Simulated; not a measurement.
**C₂H₈BFO: reading failed and doubtful runs**

Aim: try 3 inputs for C₂H₈BFO as typed, read how each ends, and find what has to change.

The runs use an electronic-structure code, Gaussian basis; the settings change from run to run.

### Step 1. The geometry

The geometry comes from an earlier relaxation with PBE0-D4 in a triple-zeta def2 set; it is a stationary point, not always the lowest conformer.

SMILES `C[B-](C)([OH2+])F`, 13 atoms, charge 0, spin multiplicity 1.

Atoms are counted from 1 here; the program's logs count them from 0.

Bond lengths: C1–B2 1.584 Å, C1–H6 1.093 Å, C1–H7 1.095 Å, C1–H8 1.096 Å, B2–C3 1.584 Å, B2–O4 1.883 Å, B2–F5 1.380 Å, C3–H9 1.093 Å, C3–H10 1.096 Å, C3–H11 1.095 Å, O4–H12 0.965 Å, O4–H13 0.965 Å. Angles: B2–C1–H6 112.8°, B2–C1–H7 108.9°, B2–C1–H8 113.0°, H6–C1–H7 107.0°, H6–C1–H8 108.4°, H7–C1–H8 106.3°, C1–B2–C3 121.5°, C1–B2–O4 100.7°, C1–B2–F5 115.1°, C3–B2–O4 100.7°, C3–B2–F5 115.1°, O4–B2–F5 97.6°, B2–C3–H9 112.8°, B2–C3–H10 113.0°, B2–C3–H11 108.9°, H9–C3–H10 108.5°, H9–C3–H11 107.0°, H10–C3–H11 106.3° and more.

### Step 2. Input 1

File in.yaml:

```yaml
crystal:
  periodic: [false, false, false]
  atoms:
    - {symbol: C, position_ang: [-1.427334, 0.056377, -0.531985]}
    - {symbol: B, position_ang: [0.147194, 0.094288, -0.367695]}
    - {symbol: C, position_ang: [0.962803, -1.183841, 0.089426]}
    - {symbol: O, position_ang: [0.311523, 1.177822, 1.162933]}
    - {symbol: F, position_ang: [0.807455, 0.924899, -1.249901]}
    - {symbol: H, position_ang: [-1.932492, -0.395595, 0.325020]}
    - {symbol: H, position_ang: [-1.677540, -0.551252, -1.408366]}
    - {symbol: H, position_ang: [-1.863626, 1.045466, -0.709533]}
    - {symbol: H, position_ang: [0.529828, -1.672290, 0.965727]}
    - {symbol: H, position_ang: [2.016456, -0.968030, 0.297873]}
    - {symbol: H, position_ang: [0.955033, -1.918435, -0.723066]}
    - {symbol: H, position_ang: [1.259309, 1.329216, 1.258138]}
    - {symbol: H, position_ang: [-0.068007, 2.026675, 0.906430]}
basis:
  gaussian: {orbitals: cc-pVTZ-rifit, nuclear_model: gaussian}
hamiltonian: {xc: {name: r2SCAN0}}
output: {forces: true}
```

Run with:

```bash
dft run in.yaml --threads 4 --pin off --events-out ev --progress --plain --max-ram 10444MiB
```

Output, shortened:

```text
Functional definition: r2SCAN0
  name "r2SCAN0"
  cite "Bursch, Neugebauer, Ehlert & Grimme, J. Chem. Phys. 156, 134105 (2022) doi:10.1063/5.0086040"
  cite "Furness, Kaplan, Ning, Perdew & Sun, J. Phys. Chem. Lett. 11, 8208 (2020) doi:10.1021/acs.jpclett.0c02405"
  cite "Furness, Kaplan, Ning, Perdew & Sun, J. Phys. Chem. Lett. 11, 9248 (2020) doi:10.1021/acs.jpclett.0c03077"
  parent r2scan
[...]
1558 factors; their error is unknown
[...]
a density is far from that of the atoms, so the factors are made again for it
3764 factors; integrals over basis functions are off by at most 7.6e-4 eV
mean field -7627.65364010 eV, -280.3111010645 hartree, gradient 3.9e-5 eV, S^2 0.000000; 0 other end points of the search recorded, 0 dependent functions left out
[...]
reference -7627.65364310 eV, -280.3111011745 hartree; 21, 21 occupied and 624, 624 virtual orbitals, 3764 factors
Total energy: -7627.65364310 eV, -280.3111011745 hartree
Atom 0 at    -1.427334     0.056377    -0.531985 Å, force    -0.136362    -0.069472     0.041860 eV/Å
Atom 1 at     0.147194     0.094288    -0.367695 Å, force     1.342167     1.889982    -1.397041 eV/Å
Atom 2 at     0.962803    -1.183841     0.089426 Å, force    -0.002881    -0.138751     0.077356 eV/Å
Atom 3 at     0.311523     1.177822     1.162933 Å, force     0.148810     0.072671    -0.423476 eV/Å
Atom 4 at     0.807455     0.924899    -1.249901 Å, force    -1.418670    -1.733740     2.003261 eV/Å
Atom 5 at    -1.932492    -0.395595     0.325020 Å, force     0.269891     0.210885    -0.403448 eV/Å
Atom 6 at    -1.677540    -0.551252    -1.408366 Å, force     0.147309     0.264009     0.412203 eV/Å
Atom 7 at    -1.863626     1.045466    -0.709533 Å, force     0.307308    -0.429570     0.120140 eV/Å
Atom 8 at     0.529828    -1.672290     0.965727 Å, force     0.186703     0.254046    -0.425231 eV/Å
Atom 9 at     2.016456    -0.968030     0.297873 Å, force    -0.532491     0.006836    -0.097127 eV/Å
Atom 10 at     0.955033    -1.918435    -0.723066 Å, force    -0.028231     0.355376     0.365691 eV/Å
Atom 11 at     1.259309     1.329216     1.258138 Å, force    -0.868506     0.042494    -0.330651 eV/Å
Atom 12 at    -0.068007     2.026675     0.906430 Å, force     0.584951    -0.724765     0.056463 eV/Å
Dipole moment:     0.099018     0.440417     0.505909 e Å
```

It took 51 s on 4 threads of Arm Neoverse V2, shared host; peak memory 5.6 GiB.

Diagnosis: The run converged, but a converged run isn't a right one. The set cc-pVTZ-rifit is made for fitting, not for orbitals. Its energy is that of an unsuitable basis. To mend it, name an orbital basis such as cc-pVTZ, and keep the fitting set for the fitting key.

### Step 3. Input 2

File in.yaml:

```yaml
crystal:
  periodic: [false, false, false]
  atoms:
    - {symbol: C, position_ang: [-2.697272, 0.106536, -1.005307]}
    - {symbol: B, position_ang: [0.278157, 0.178178, -0.694843]}
    - {symbol: C, position_ang: [1.819434, -2.237135, 0.168991]}
    - {symbol: O, position_ang: [0.588694, 2.225762, 2.197625]}
    - {symbol: F, position_ang: [1.525869, 1.747807, -2.361971]}
    - {symbol: H, position_ang: [-3.651882, -0.747567, 0.614199]}
    - {symbol: H, position_ang: [-3.170092, -1.041715, -2.661427]}
    - {symbol: H, position_ang: [-3.521745, 1.975645, -1.340823]}
    - {symbol: H, position_ang: [1.001231, -3.160172, 1.824961]}
    - {symbol: H, position_ang: [3.810550, -1.829312, 0.562899]}
    - {symbol: H, position_ang: [1.804751, -3.625318, -1.366397]}
    - {symbol: H, position_ang: [2.379751, 2.511856, 2.377536]}
    - {symbol: H, position_ang: [-0.128515, 3.829862, 1.712905]}
basis:
  gaussian: {orbitals: aug-pcseg-2, nuclear_model: gaussian}
magnetization: {spin_polarized: true, initial_magnetization: 0}
hamiltonian: {xc: {name: wB97X-V}}
```

The command is unchanged.

Output:

```text
Functional definition: wB97X-V
  name "wB97X-V"
  cite "Mardirossian & Head-Gordon, Phys. Chem. Chem. Phys. 16, 9904 (2014) doi:10.1039/C3CP54374A"
  cite "Becke, J. Chem. Phys. 107, 8554 (1997) doi:10.1063/1.475007"
  cite "Vydrov & Van Voorhis, J. Chem. Phys. 133, 244103 (2010) doi:10.1063/1.3521275"
  parameter omega = 0.3/bohr
  parameter cx = 0.167
  parameter cx1 = 0.603
  parameter cx2 = 1.194
  parameter css0 = 0.556
  parameter css1 = -0.257
  parameter cos0 = 1.219
  parameter cos1 = -1.850
  parameter b = 6.0
  parameter c = 0.01
  exchange = spin_sum(e_x_unif_sr(omega)*poly(b97_u_x, 1 - cx, cx1, cx2)) + cx*exact_x_sr(omega) + exact_x_lr(omega)
  correlation = spin_sum(e_c_pw_same_spin*poly(b97_u_same, css0, css1))
      + integral(e_c_pw_opposite_spin*poly(b97_u_opposite, cos0, cos1)) + vv10(b, c)
1490 factors; their error is unknown
767 factors; integrals over basis functions are off by at most 3.8e-5 eV
mean field evaluation 1: about -7585.7136 eV, gradient 5.4e1 eV
mean field evaluation 2: about -7220.5357 eV, gradient 2.0e2 eV
mean field evaluation 4: about -7597.8943 eV, gradient 2.1e1 eV
mean field evaluation 8: about -7599.7378 eV, gradient 5.7e-1 eV
mean field evaluation 16: about -7599.7075 eV, gradient 1.2e-2 eV
mean field evaluation 32: about -7602.3984 eV, gradient 3.7e-1 eV
Error: SIGTERM received: run cancelled behind 48 evaluations of the mean field
```

Wall time 92 s (4 threads of Arm Neoverse V2, shared host).

Diagnosis: The run hit its time limit. The coordinates are in bohr but typed as ångström. The shortest distance is 1.82 Å (O4–H12), against 0.96 Å in the relaxed molecule. To mend it, take the coordinates from the file in ångström.

### Step 4. Input 3

File in.yaml:

```yaml
crystal:
  periodic: [false, false, false]
  atoms:
    - {symbol: C, position_ang: [-1.329999, 0.170459, -0.271411]}
    - {symbol: B, position_ang: [-0.173786, 0.121103, -0.223756]}
    - {symbol: C, position_ang: [1.031359, -1.105264, 0.339852]}
    - {symbol: O, position_ang: [0.019849, 1.228157, 1.373521]}
    - {symbol: F, position_ang: [0.890822, 1.241943, -1.567368]}
    - {symbol: H, position_ang: [-1.916781, -0.055493, 0.474680]}
    - {symbol: H, position_ang: [-1.908607, -0.741097, -1.770173]}
    - {symbol: H, position_ang: [-1.733022, 0.930769, -0.817567]}
    - {symbol: H, position_ang: [0.381023, -1.655216, 1.016433]}
    - {symbol: H, position_ang: [1.760184, -1.035187, 0.023334]}
    - {symbol: H, position_ang: [0.946318, -2.264508, -0.988458]}
    - {symbol: H, position_ang: [1.136142, 0.866258, 1.295780]}
    - {symbol: H, position_ang: [-0.078593, 2.523753, 1.063318]}
basis:
  gaussian: {orbitals: x2c-TZVPPall}
hamiltonian: {xc: {name: B3LYP}, dispersion: d4}
relax: {f_tol: 0.001, max_steps: 3}
```

The command is unchanged.

Output:

```text
Functional definition: B3LYP
  name "B3LYP"
  cite "Stephens, Devlin, Chabalowski & Frisch, J. Phys. Chem. 98, 11623 (1994) doi:10.1021/j100096a001"
  cite "Becke, Phys. Rev. A 38, 3098 (1988) doi:10.1103/PhysRevA.38.3098"
  cite "Lee, Yang & Parr, Phys. Rev. B 37, 785 (1988) doi:10.1103/PhysRevB.37.785"
  cite "Vosko, Wilk & Nusair, Can. J. Phys. 58, 1200 (1980) doi:10.1139/p80-159"
  parameter a0 = 0.2
  parameter ax = 0.72
  parameter ac = 0.81
  exchange = (1 - a0 - ax)*slater_x + ax*b88_x + a0*exact_x
  correlation = (1 - ac)*vwn_rpa_c + ac*lyp_c
1309 factors; their error is unknown
mean field evaluation 1: about -7609.2186 eV, gradient 1.1e2 eV
mean field evaluation 2: about -7543.5754 eV, gradient 1.9e2 eV
mean field evaluation 4: about -7636.0707 eV, gradient 2.8e1 eV
mean field evaluation 8: about -7637.5939 eV, gradient 3.7e-1 eV
mean field evaluation 16: about -7637.5934 eV, gradient 8.1e-4 eV
mean field -7637.59338009 eV, -280.6763797717 hartree, gradient 1.7e-5 eV, S^2 0.000000; 0 other end points of the search recorded, 0 dependent functions left out
the calculation of the forces begins
reference -7637.59366047 eV, -280.6763900753 hartree; 21, 21 occupied and 246, 246 virtual orbitals, 1309 factors
relax step   1: F+E_penalty+E_count = -7637.99394548 eV  Δ(F+E_penalty+E_count) = +0.000e0 eV  max|allowed force component| = 3.037e1 eV/Å  Δτ_max = 0.0000 Å  (34 SCF iters, accepted)
these checks for a lower state are left out or cut short: starts, cluster_reference, orbital_swaps, neighbouring_geometries, increment
1309 factors; their error is unknown
mean field -7648.49707818 eV, -281.0770832857 hartree, gradient 7.4e-6 eV, S^2 0.000000; 0 other end points of the search recorded, 0 dependent functions left out
the calculation of the forces begins
reference -7648.49736404 eV, -281.0770937908 hartree; 21, 21 occupied and 246, 246 virtual orbitals, 1309 factors
relax step   2: F+E_penalty+E_count = -7648.87393319 eV  Δ(F+E_penalty+E_count) = -1.088e1 eV  max|allowed force component| = 8.518e0 eV/Å  Δτ_max = 0.1945 Å  (38 SCF iters, accepted)
these checks for a lower state are left out or cut short: starts, cluster_reference, orbital_swaps, neighbouring_geometries, increment
1309 factors; their error is unknown
mean field evaluation 32: about -7654.0116 eV, gradient 1.6e-2 eV
mean field -7654.01055939 eV, -281.2796999828 hartree, gradient 1.8e-5 eV, S^2 0.000000; 0 other end points of the search recorded, 0 dependent functions left out
the calculation of the forces begins
reference -7654.01084619 eV, -281.2797105228 hartree; 21, 21 occupied and 246, 246 virtual orbitals, 1309 factors
relax step   3: F+E_penalty+E_count = -7654.33534211 eV  Δ(F+E_penalty+E_count) = -5.461e0 eV  max|allowed force component| = 3.003e0 eV/Å  Δτ_max = 0.1928 Å  (36 SCF iters, accepted)
Error: geometry relaxation did not converge after 3 steps: max|allowed force component| = 3.00e0 eV/Å (threshold 1.0e-3). Raise `relax.max_steps` over both its present limit and 3, loosen `relax.f_tol`, or start from a geometry closer to equilibrium. Where this run's directory can be resumed (`checkpoint.write`), a resume goes on for up to `relax.max_steps` more
```

It took 13 s on 4 threads of Arm Neoverse V2, shared host; peak memory 0.74 GiB.

What is wrong: The run did not converge. The relaxation is allowed too few steps for its threshold. The start was also shaken off the relaxed geometry, so there is far to go. Its coordinates are also moved off the relaxed structure. To mend it, raise relax.max_steps.

### Step 5. How the tries ended

```csv
input,level,ended,cause,time
1,r2SCAN0/cc-pVTZ-rifit,converged,"the set cc-pVTZ-rifit is made for fitting, not for orbitals",51 s
2,wB97X-V/aug-pcseg-2,timeout,the coordinates are in bohr but typed as ångström,92 s
3,B3LYP/x2c-TZVPPall,not converged,the relaxation is allowed too few steps for its threshold,13 s
```

**Reading.** 1 converged, 1 timeout, 1 not converged. The dangerous case is the input that converges on a wrong geometry, charge, spin, basis or grid: often only a look at the input shows it.
